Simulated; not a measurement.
# TiO2: Zr on a Ti site, part 2 of 4

Aim: put Zr on a Ti site into a supercell of TiO2 (Pbcn host), relax it, and see where its spin, its levels and any extra charge sit.

DFT PBE, scalar-relativistic, plane waves, PAW. The steps go on from the part before.

### Step 4. The neutral defect

The input, input.yaml:

```yaml
crystal:
  lattice:
    - [-4.515, 5.497, 4.939]
    - [4.515, -5.497, 4.939]
    - [4.515, 5.497, -4.939]
  atoms:
    - { symbol: Zr, position: [0.2177633188, 0.1245587711, 0.0928629811], spin: 0.2 }
    - { symbol: Ti, position: [0.7134467898, 0.624595512, 0.0884180043] }
    - { symbol: Ti, position: [0.7102378126, 0.1245958214, 0.5853450224] }
    - { symbol: Ti, position: [0.2120077999, 0.6245665048, 0.5869667161] }
    - { symbol: Ti, position: [0.0368154005, 0.1268693114, 0.4175995626] }
    - { symbol: Ti, position: [0.5405883064, 0.6338802841, 0.4160946883] }
    - { symbol: Ti, position: [0.5402402622, 0.1223545064, 0.9095752783] }
    - { symbol: Ti, position: [0.0317569444, 0.6152304088, 0.9061480804] }
    - { symbol: Ti, position: [0.7851838589, 0.3742014551, 0.4099426556] }
    - { symbol: Ti, position: [0.2852404651, 0.8747963929, 0.4104710411] }
    - { symbol: Ti, position: [0.290188336, 0.374388972, 0.9097411333] }
    - { symbol: Ti, position: [0.7848560263, 0.8747455087, 0.9153236108] }
    - { symbol: Ti, position: [0.962602368, 0.3753496687, 0.088153116] }
    - { symbol: Ti, position: [0.45926454, 0.8687948185, 0.08573234] }
    - { symbol: Ti, position: [0.466541769, 0.3803257806, 0.5900606682] }
    - { symbol: Ti, position: [0.9622991508, 0.8736926182, 0.586858262] }
    - { symbol: O, position: [0.4175536981, 0.3649565146, 0.344517705], spin: 0.2 }
    - { symbol: O, position: [0.9015497708, 0.8449977056, 0.3270542226] }
    - { symbol: O, position: [0.8994516258, 0.3401024723, 0.8255129135] }
    - { symbol: O, position: [0.4005580487, 0.8438012966, 0.8250439124] }
    - { symbol: O, position: [0.0075950581, 0.0725765897, 0.176877095], spin: 0.2 }
    - { symbol: O, position: [0.5195800417, 0.5752323158, 0.1742379012] }
    - { symbol: O, position: [0.5177282755, 0.0740138048, 0.6713902639] }
    - { symbol: O, position: [0.0172229315, 0.5729515436, 0.671153649] }
    - { symbol: O, position: [0.8469577936, 0.1751733234, 0.4432731687] }
    - { symbol: O, position: [0.3478014698, 0.6762311941, 0.4438427795] }
    - { symbol: O, position: [0.3538027242, 0.1765915295, 0.9346427616], spin: 0.2 }
    - { symbol: O, position: [0.8485166225, 0.6738585346, 0.9438661014] }
    - { symbol: O, position: [0.7315593501, 0.4041172124, 0.0561455599] }
    - { symbol: O, position: [0.2290894991, 0.8841848717, 0.0521412388], spin: 0.2 }
    - { symbol: O, position: [0.2309001406, 0.4053955359, 0.5564522781] }
    - { symbol: O, position: [0.7349895621, 0.9090644001, 0.5589988844] }
    - { symbol: O, position: [0.5905824742, 0.1522972269, 0.1736332784] }
    - { symbol: O, position: [0.0971715411, 0.6526825856, 0.1732423406] }
    - { symbol: O, position: [0.099606972, 0.1540830937, 0.6725352375] }
    - { symbol: O, position: [0.5995101615, 0.66054083, 0.6786807646] }
    - { symbol: O, position: [0.979576061, 0.4241560491, 0.325776847] }
    - { symbol: O, position: [0.4812311422, 0.9224186666, 0.3262972517] }
    - { symbol: O, position: [0.4839106479, 0.4275702619, 0.8269555] }
    - { symbol: O, position: [0.9760909453, 0.9200221354, 0.8228869346] }
    - { symbol: O, position: [0.1523698207, 0.3290713999, 0.0556162146] }
    - { symbol: O, position: [0.6488918976, 0.8215501596, 0.0558982555] }
    - { symbol: O, position: [0.6535553064, 0.3268112025, 0.5584623355] }
    - { symbol: O, position: [0.1512102051, 0.825002225, 0.5549663157] }
    - { symbol: O, position: [0.2709564148, 0.0968768325, 0.4379379987] }
    - { symbol: O, position: [0.7701458084, 0.5964415129, 0.4440706535] }
    - { symbol: O, position: [0.767974866, 0.0950808499, 0.9451114561] }
    - { symbol: O, position: [0.2676755113, 0.5885961748, 0.9384924394] }
magnetization:
  spin_polarized: true
basis:
  ecutwfc: 420
  fft_grid_basis: typed
kpoints:
  mp_grid: { grid: [2, 2, 2] }
hamiltonian:
  xc: pbe
  pseudopotentials: { kind: paw }
scf:
  occupations: { method: gaussian, width: 0.05 }
output:
  forces: true
  stress: false
  eigenvalues: true
  bader: true
  write_density: true
  volumetric_format: npy
  populations: true
```

Command:

```console
> dft run input.yaml --threads 4 --pin off --max-ram 10240MiB --backend cpu --events-out ev --progress --plain --runs-dir out
```

The program printed:

```text
Warning: RAYON_NUM_THREADS=4 ignored (pool sized by the plan → 4); use --threads N
[... 10 set-up lines as earlier in the session ...]
Crystal: 48 atoms, lattice volume = 490.323 Å³
Basis set: ecut = 420 eV, 9621 PW (Γ), exchange–correlation on 120×120×120 points (8 copies of the dense FFT grid, shifted against one another)
Bands: 241, of which v1, the nominal top of the filled ones, is band 192 counted from 1 (191 counted from 0)
[... 2 set-up lines as earlier in the session ...]
Magnetic group: BNS 1.1 (UNI 1), of the structure as read, at distance tolerance 7.9e-5 Å
k-points: 8
[... 7 set-up lines as earlier in the session ...]
Initial density: superposition of atomic densities (chi_scale 0.1, normalization cell, long waves kept (reshape's long-wave potential 0.08 eV rms))
Starting moments: Σ|m| = 1 μB on 5 of 48 sites
[... 2 set-up lines as earlier in the session ...]
SCF iter   1: F=—  HF=-59894.860515 eV  |F-HF|=—  |Δ(HF+E_count)|=         —  Δρ=3.28e-2 (↑3.27e-2 ↓3.28e-2)  dr2=1.92e1  dr2_m=1.17e-1  M=0.000 μB ∫|m|=0.144 μB  β_m=0.30  ethr=3.10e-3  ⟨swp⟩=5.0  Hψ=14116  notcnv=0  defer=6
Mixer restart at iter 1: flushing history
preconditioner: auto → Resta (q_TF=auto, 2.619 Å⁻¹)  ε∞=8.4  [insulator: Δε(μ)=1.972 eV  Ē_g=9.854 eV  σ=0.050 eV  W_gap=1.00  n_scr=154 (ndim 8)  ℏωp=26.8 eV  f_vac=0.000  D(μ)=0.00/eV (n_scr^D=0)  ε∞_Penn≈8.4]
spin=Collinear: Resta preconditioning applied to the charge; magnetization (m = ρ↑ − ρ↓) channel mixes plain (no charge-response kernel on spin).
SCF iter   2: F=—  HF=-59895.992842 eV  |F-HF|=—  |Δ(HF+E_count)|=    1.13e0  Δρ=2.19e-2 (↑2.06e-2 ↓2.19e-2)  dr2=7.23e0  dr2_m=6.32e-2  M=0.000 μB ∫|m|=0.108 μB  β_m=0.46  ethr=3.10e-3  ⟨swp⟩=3.0  Hψ=6537  notcnv=0  defer=623
SCF iter   3: F=—  HF=-59901.598346 eV  |F-HF|=—  |Δ(HF+E_count)|=    5.61e0  Δρ=1.19e-2 (↑1.09e-2 ↓1.19e-2)  dr2=2.50e0  dr2_m=1.10e-2  M=0.000 μB ∫|m|=0.055 μB  β_m=0.58  ethr=1.88e-3  ⟨swp⟩=2.4  Hψ=6407  notcnv=0  defer=623
SCF iter   4: F=—  HF=-59903.079789 eV  |F-HF|=—  |Δ(HF+E_count)|=    1.48e0  Δρ=5.18e-3 (↑5.18e-3 ↓5.05e-3)  dr2=3.56e-1  dr2_m=5.91e-5  M=0.000 μB ∫|m|=0.012 μB  β_m=0.60  ethr=6.52e-4  ⟨swp⟩=2.0  Hψ=6529  notcnv=0  defer=608
SCF iter   5: F=—  HF=-59903.167302 eV  |F-HF|=—  |Δ(HF+E_count)|=   8.75e-2  Δρ=1.80e-3 (↑1.80e-3 ↓1.76e-3)  dr2=6.84e-2  dr2_m=3.57e-5  M=0.000 μB ∫|m|=0.004 μB  β_m=0.72  ethr=9.26e-5  ⟨swp⟩=2.2  Hψ=5869  notcnv=0  defer=607
SCF iter   6: F=—  HF=-59903.212824 eV  |F-HF|=—  |Δ(HF+E_count)|=   4.55e-2  Δρ=8.93e-4 (↑8.63e-4 ↓8.93e-4)  dr2=1.72e-2  dr2_m=1.22e-5  M=0.000 μB ∫|m|=0.002 μB  β_m=0.71  ethr=1.78e-5  ⟨swp⟩=2.0  Hψ=5569  notcnv=0  defer=607
SCF iter   7: F=—  HF=-59903.221877 eV  |F-HF|=—  |Δ(HF+E_count)|=   9.05e-3  Δρ=4.06e-4 (↑3.92e-4 ↓4.06e-4)  dr2=3.18e-3  dr2_m=2.54e-6  M=0.000 μB ∫|m|=0.001 μB  β_m=0.79  ethr=4.49e-6  ⟨swp⟩=2.0  Hψ=5572  notcnv=0  defer=607
SCF iter   8: F=—  HF=-59903.224425 eV  |F-HF|=—  |Δ(HF+E_count)|=   2.55e-3  Δρ=1.96e-4 (↑1.96e-4 ↓1.95e-4)  dr2=7.37e-4  dr2_m=4.57e-8  M=0.000 μB ∫|m|=0.000 μB  β_m=0.76  ethr=8.28e-7  ⟨swp⟩=2.0  Hψ=5888  notcnv=0  defer=607
SCF iter   9: F=—  HF=-59903.224519 eV  |F-HF|=—  |Δ(HF+E_count)|=   9.37e-5  Δρ=8.96e-5 (↑8.96e-5 ↓8.93e-5)  dr2=1.54e-4  dr2_m=6.75e-9  M=0.000 μB ∫|m|=0.000 μB  β_m=0.71  ethr=1.92e-7  ⟨swp⟩=2.0  Hψ=5850  notcnv=0  defer=607
SCF iter  10: F=—  HF=-59903.224581 eV  |F-HF|=—  |Δ(HF+E_count)|=   6.28e-5  Δρ=3.49e-5 (↑3.49e-5 ↓3.47e-5)  dr2=2.25e-5  dr2_m=1.26e-9  M=0.000 μB ∫|m|=0.000 μB  β_m=0.73  ethr=4.01e-8  ⟨swp⟩=2.0  Hψ=5392  notcnv=0  defer=607
SCF iter  11: F=—  HF=-59903.224596 eV  |F-HF|=—  |Δ(HF+E_count)|=   1.43e-5  Δρ=1.94e-5 (↑1.94e-5 ↓1.93e-5)  dr2=6.72e-6  dr2_m=4.45e-10  M=0.000 μB ∫|m|=0.000 μB  β_m=0.73  ethr=5.86e-9  ⟨swp⟩=2.0  Hψ=5729  notcnv=0  defer=607
SCF iter  12: F=—  HF=-59903.224598 eV  |F-HF|=—  |Δ(HF+E_count)|=   2.72e-6  Δρ=7.11e-6 (↑7.04e-6 ↓7.11e-6)  dr2=9.97e-7  dr2_m=1.42e-10  M=0.000 μB ∫|m|=0.000 μB  β_m=0.80  ethr=1.75e-9  ⟨swp⟩=2.0  Hψ=5440  notcnv=0  defer=607
SCF iter  13: F=—  HF=-59903.224599 eV  |F-HF|=—  |Δ(HF+E_count)|=   5.85e-7  Δρ=5.88e-6 (↑5.88e-6 ↓5.87e-6)  dr2=6.82e-7  dr2_m=3.84e-12  M=0.000 μB ∫|m|=0.000 μB  β_m=0.66  ethr=2.60e-10  ⟨swp⟩=2.0  Hψ=6076  notcnv=0  defer=607
SCF iter  14: F=-59903.224599 eV  HF=-59903.224599 eV  |F-HF|=7.22e-9  |Δ(HF+E_count)|=   5.06e-8  Δρ=1.38e-6 (↑1.38e-6 ↓1.37e-6)  dr2=3.53e-8  dr2_m=7.26e-13  M=0.000 μB ∫|m|=0.000 μB  ethr=2.60e-11  ⟨swp⟩=8.5  Hψ=17224  notcnv=0
SCF 1 converged in 14 iterations: F = -59903.224599 eV  dr2 = 3.53e-8
WARN: the starting moments were not kept: the SCF closed with an absolute magnetisation of 1.5e-6 μB, where they sum to 1 μB in size (5 sites). That is at most 0.1 of that sum. Measured as dr2_m measures the in/out step, that magnetisation stands 9.1e-14 eV from none, at or under the dr2_threshold of 1.0e-7 eV: it is no larger than a step whose dr2_m would equal this threshold. The system may hold no moment; this SCF shows only that its start led to no more than that. To try another start: raise the starting moments (crystal.atoms[].spin, magnetization.per_species, magnetization.initial_magnetization, or on a non-collinear deck that types none of these the spinor_matrix: blocks that start its atoms; where the total moment is fixed, keep their sum and leave initial_magnetization as it is; typed ones take the place of any that the run laid by itself, positive ones on a crystal's lanthanoids without a Hubbard term where scf.initial_density.shell_occupations: [] is typed) or, if the notice of its spin-set hold's release reads "site moments contracting" or "site moments show no strong build", lengthen the hold (scf.mixing.spin_hold: { on: { confirm: 4 } }). Each may lead to a state that holds a moment. A second SCF, from the converged charge density, with the starting moments and any scf.initial_density.shell_occupations laid on it anew, would have followed, and was not run: the deck does not ask for one (magnetization.retry_lost_moments is false, the default). To let it run, set magnetization.retry_lost_moments: true and run the deck again, where that key's refused combinations let it; where memory then withholds it, that run's warning says so.
SCF converged after 14 iterations
Magnetization: 0.0000 μB (192.0000 up, 192.0000 down)
Absolute magnetization: 0.0000 μB (∫|ρ↑−ρ↓|, with the PAW one-centre terms)
Spin contamination: 0.0000 ħ² per cell (⟨S²⟩ above its minimum at these occupations)
Per-site moments (μB) at R_I (Å): [(-1.6165006735336415e-8, 0.8201730984686375), (1.3548699820008304e-8, 0.7702577969700344), (3.146004722863303e-9, 0.7706249400100349), (3.024254571502715e-9, 0.7689254694202172), (4.861561175636269e-8, 0.7659936883872912), (1.2990711495104023e-8, 0.7698336473800107), (4.695033834500984e-8, 0.7659178102830738), (1.5712250862354184e-8, 0.7694636884614569), (1.7333481096078195e-9, 0.7694381302441421), (6.725355666303985e-10, 0.7692097746771602), (1.370709579878885e-8, 0.7596307048303437), (1.2816412886796561e-8, 0.7593760717570562), (-1.1117729148671488e-8, 0.7692685996546399), (9.324446989602644e-10, 0.7682663902891796), (-7.487441515975552e-10, 0.7683781460507518), (-1.107937161539194e-8, 0.7691119011727651), (3.2321518640852245e-8, 0.7864364851840104), (-2.7368012404501482e-8, 0.7702577969700344), (-8.833369594519097e-9, 0.7706249400100349), (-2.6104838908987653e-8, 0.7689254694202172), (-8.742359874831868e-8, 0.7659936883872912), (-2.6004577247011468e-8, 0.7711017050273065), (-3.576550281392145e-8, 0.7680241810841111), (-2.3625609142306224e-8, 0.7694636884614569), (-3.7151616351914645e-8, 0.7679036666317406), (-2.1086708649488868e-8, 0.7698336473800107), (-8.215222760878077e-8, 0.7659178102830738), (-2.2223332626328398e-8, 0.7712373411294606), (-2.607070228086267e-8, 0.7703496900088169), (2.440405120472251e-8, 0.7864600880382013), (-2.497966332022597e-8, 0.768970822158451), (-5.993122861432175e-9, 0.7708101596319273), (-8.35956205075534e-9, 0.7748711620741544), (2.1317237506910835e-9, 0.7692097746771602), (-1.5666292707532196e-8, 0.7705168993699721), (-1.1777785545455688e-8, 0.7593760717570562), (3.672719825278347e-9, 0.7695249798544078), (-4.484529258263453e-9, 0.7709780365237295), (-8.043041668289482e-9, 0.7683781460507518), (2.0203121543718828e-8, 0.7691119011727651), (2.2060715051495523e-8, 0.7692685996546399), (-5.841785073214185e-9, 0.7682663902891796), (-5.089021337103004e-9, 0.7710007885289379), (6.887270209168406e-9, 0.7697072594192526), (-9.638152682296119e-9, 0.7751074180399607), (3.822154830982308e-9, 0.7694381302441421), (-1.4922208128183037e-8, 0.7705187246953282), (-1.4300542324552749e-8, 0.7596307048303437)]
Free energy (F): -59903.224599 eV
Harris-Foulkes:  -59903.224599 eV  (|F-HF|=7.22e-9)
Internal energy: -59903.224599 eV  (E = F + TS)
E sigma→0 (E₀):  -59903.224599 eV
Fermi energy:    10.665731 eV
--- Per-component energies (eV) ---
  E_band       = -2836.387062
  E_kinetic    = 10061.243430
  E_local      = -23548.657564  (includes V_loc(G=0)·N_el)
  E_nonlocal   = 1650.012217
  E_hartree    = 8897.608944
  E_xc         = -4012.230804
  E_vxc        = -5069.624350  (∫ρ·V_xc dr)
  E_paw        = -23688.574028  (= ΣΔE_a)
  E_vpaw       = -3724.664403  (= ΣTr[D̂ρ^β])
  E_aug_tail   = 0.080100  (compensation charges beyond the density's cutoff)
  E_ewald      = -29262.706894
  E_smearing   = -0.000000  (= −TS)
  E_closure    = -0.000000  (closes the sum)
  Σ components = -59903.224599   (vs F -59903.224599, Δ=0.00e0)
--- Forces (eV/Å), atoms counted from 1 ---
  atom   1  Zr     0.00122495    -0.02692412     0.00343226
  atom   2  Ti     0.00146749     0.01823674     0.00046952
  atom   3  Ti    -0.00671820     0.00382796     0.00201872
  atom   4  Ti     0.00064002    -0.01811618     0.00081013
  atom   5  Ti    -0.01116067     0.00427343    -0.02329570
  atom   6  Ti     0.00349941    -0.00228838     0.00815585
  atom   7  Ti     0.00939437     0.00020608     0.01877553
  atom   8  Ti     0.00159278     0.00722348    -0.01016877
  atom   9  Ti    -0.00604206    -0.00814233     0.00138323
  atom  10  Ti     0.00632124    -0.01373835     0.00257011
  atom  11  Ti    -0.00965373     0.00871319    -0.01199988
  atom  12  Ti     0.01365208     0.01745296     0.00947175
  atom  13  Ti     0.01183080    -0.01081368     0.02510847
  atom  14  Ti    -0.00042843     0.01613955    -0.00553023
  atom  15  Ti     0.00170327     0.01621802    -0.00481397
  atom  16  Ti    -0.01417359    -0.01394374    -0.00790766
  atom  17  O     -0.00661563     0.00528310    -0.00233381
  atom  18  O      0.00667623    -0.00090197     0.00467200
  atom  19  O     -0.00399758    -0.00523456     0.00341786
  atom  20  O      0.00120367    -0.00647877    -0.00518123
  atom  21  O     -0.00916491     0.00015608     0.00715726
  atom  22  O      0.00786163     0.00036977     0.00123268
  atom  23  O      0.00899732    -0.00358359    -0.00097581
  atom  24  O     -0.00200174     0.00424500     0.00014545
  atom  25  O     -0.00582360    -0.00240440    -0.00230230
  atom  26  O     -0.00237168     0.00959761     0.00178043
  atom  27  O      0.00588191     0.00446732    -0.00878444
  atom  28  O     -0.00409287     0.00010650     0.00013864
  atom  29  O     -0.00584155     0.00087277    -0.00091589
  atom  30  O      0.00595588     0.00569034     0.00162374
  atom  31  O     -0.00198735    -0.01203177     0.00610185
  atom  32  O      0.00220958    -0.00573906    -0.00281320
  atom  33  O      0.00378138     0.00017774     0.00032495
  atom  34  O      0.00121376    -0.00031298    -0.00797078
  atom  35  O      0.00357951     0.00243432     0.00552489
  atom  36  O     -0.01318568    -0.00365715     0.00685095
  atom  37  O      0.00617090     0.00334302    -0.01014383
  atom  38  O     -0.00426349    -0.00351148     0.00226561
  atom  39  O     -0.01359568    -0.00354935     0.00141499
  atom  40  O      0.00606728     0.00851561     0.00421462
  atom  41  O     -0.00143381     0.00663666    -0.00720705
  atom  42  O      0.00990032    -0.00177842     0.00309515
  atom  43  O      0.00359362    -0.00600325    -0.00375414
  atom  44  O     -0.00195158     0.00209665     0.00434023
  atom  45  O     -0.00495120    -0.00087967     0.00073204
  atom  46  O     -0.00131427    -0.00067465     0.00548275
  atom  47  O     -0.00708880     0.00356027    -0.00871246
  atom  48  O      0.01343868     0.00086117    -0.00790095
  max |Σ_I F_I| component: 2.50e-6 eV/Å
--- Band table (eV; the first three rows and the last of 16) ---
[... 4 lines left out ...]
--- Löwdin populations: 48 sites ---
  site symbol       q [e]    m [muB]
     0     Zr     10.5796    -0.0000
     1     Ti     10.6427     0.0000
     2     Ti     10.6469     0.0000
     3     Ti     10.6449     0.0000
     4     Ti     10.6479     0.0000
     5     Ti     10.6505     0.0000
     6     Ti     10.6480     0.0000
     7     Ti     10.6505     0.0000
     8     Ti     10.6374     0.0000
     9     Ti     10.6375     0.0000
    10     Ti     10.6497     0.0000
    11     Ti     10.6498     0.0000
    12     Ti     10.6460    -0.0000
    13     Ti     10.6437     0.0000
    14     Ti     10.6436     0.0000
    15     Ti     10.6459    -0.0000
    16      O      6.6322     0.0000
    17      O      6.6411    -0.0000
    18      O      6.6375    -0.0000
    19      O      6.6440    -0.0000
    20      O      6.6364    -0.0000
    21      O      6.6449    -0.0000
    22      O      6.6363    -0.0000
    23      O      6.6411    -0.0000
    24      O      6.6365    -0.0000
    25      O      6.6412    -0.0000
    26      O      6.6363    -0.0000
    27      O      6.6449    -0.0000
    28      O      6.6410    -0.0000
    29      O      6.6322     0.0000
    30      O      6.6440    -0.0000
    31      O      6.6377    -0.0000
    32      O      6.6619    -0.0000
    33      O      6.6337    -0.0000
    34      O      6.6433    -0.0000
    35      O      6.6287    -0.0000
    36      O      6.6386     0.0000
    37      O      6.6417    -0.0000
    38      O      6.6363    -0.0000
    39      O      6.6362     0.0000
    40      O      6.6364     0.0000
    41      O      6.6363    -0.0000
    42      O      6.6415    -0.0000
    43      O      6.6386     0.0000
    44      O      6.6621    -0.0000
    45      O      6.6336     0.0000
    46      O      6.6432    -0.0000
    47      O      6.6289    -0.0000
  spilling = 0.003300 (of n_electrons = 384.000000)
--- Bader charges: 48 sites ---
  site symbol  charge [e]  shift [e]    m [muB]
     0     Zr      2.6053     0.0015     0.0000
     1     Ti      2.2730     0.0044     0.0000
     2     Ti      2.2758     0.0045     0.0000
     3     Ti      2.2709     0.0045     0.0000
     4     Ti      2.2737     0.0047     0.0000
     5     Ti      2.2689     0.0047     0.0000
     6     Ti      2.2737     0.0046     0.0000
     7     Ti      2.2689     0.0048     0.0000
     8     Ti      2.2744     0.0043     0.0000
     9     Ti      2.2743     0.0043     0.0000
    10     Ti      2.2716     0.0048     0.0000
    11     Ti      2.2715     0.0048     0.0000
    12     Ti      2.2731     0.0045     0.0000
    13     Ti      2.2757     0.0046     0.0000
    14     Ti      2.2758     0.0046     0.0000
    15     Ti      2.2730     0.0046     0.0000
    16      O     -1.1922     0.0019     0.0000
    17      O     -1.1385     0.0022     0.0000
    18      O     -1.1384     0.0024     0.0000
    19      O     -1.1413     0.0022     0.0000
    20      O     -1.1798     0.0019     0.0000
    21      O     -1.1425     0.0021     0.0000
    22      O     -1.1354     0.0023     0.0000
    23      O     -1.1383     0.0022     0.0000
    24      O     -1.1355     0.0023     0.0000
    25      O     -1.1384     0.0022     0.0000
    26      O     -1.1796     0.0019     0.0000
    27      O     -1.1426     0.0021     0.0000
    28      O     -1.1385     0.0022     0.0000
    29      O     -1.1922     0.0019     0.0000
    30      O     -1.1414     0.0022     0.0000
    31      O     -1.1385     0.0023     0.0000
    32      O     -1.1599     0.0019     0.0000
    33      O     -1.1305     0.0023     0.0000
    34      O     -1.1445     0.0022     0.0000
    35      O     -1.1266     0.0026     0.0000
    36      O     -1.1363     0.0022     0.0000
    37      O     -1.1405     0.0022     0.0000
    38      O     -1.1360     0.0024     0.0000
    39      O     -1.1686     0.0020     0.0000
    40      O     -1.1687     0.0020     0.0000
    41      O     -1.1360     0.0024     0.0000
    42      O     -1.1405     0.0022     0.0000
    43      O     -1.1363     0.0022     0.0000
    44      O     -1.1600     0.0019     0.0000
    45      O     -1.1306     0.0023     0.0000
    46      O     -1.1446     0.0022     0.0000
    47      O     -1.1267     0.0025     0.0000
  estimated error of the sums over rays = 5.2e-4 e
```

Run time: 99 s. Hardware: 4 threads of AMD EPYC 9R45 (Zen 5), shared host; peak memory 3.4 GiB.

Density of the defect cell less that of the perfect one in a lattice plane of the grid's cell (edges 8.66 and 8.66 Å, at 0.218 of the third edge), which holds Zr and Ti and O.

Ten even steps from '0' (-6.84 e/Å³) to '9' (1.93 e/Å³):
```
777777777777776777777777
777777777777888777777777
777777778778888777777777
777777777777777777777777
777777777777777777777777
777777777777777777777777
777777777788777877777887
777777777898878777778887
777777777877777777778877
776777777667777777777777
766777777777777777777777
788877777777777777778887
888777777777777777788877
777777777777777777777777
777777777777777777777777
777888777777777777777777
788767877887777777777887
785027778887777777778987
774367778887777777789966
787777777777777777788667
```
Columns run along the first of these edges and rows up along the second, over one cell in 24 and 20 even steps from the bottom left corner. Atoms in the plane (fractional): Zr at (0.12, 0.09), Ti at (0.62, 0.59), O at (0.88, 0.05), O at (0.41, 0.56).

(Continued in part 3 of 4.)
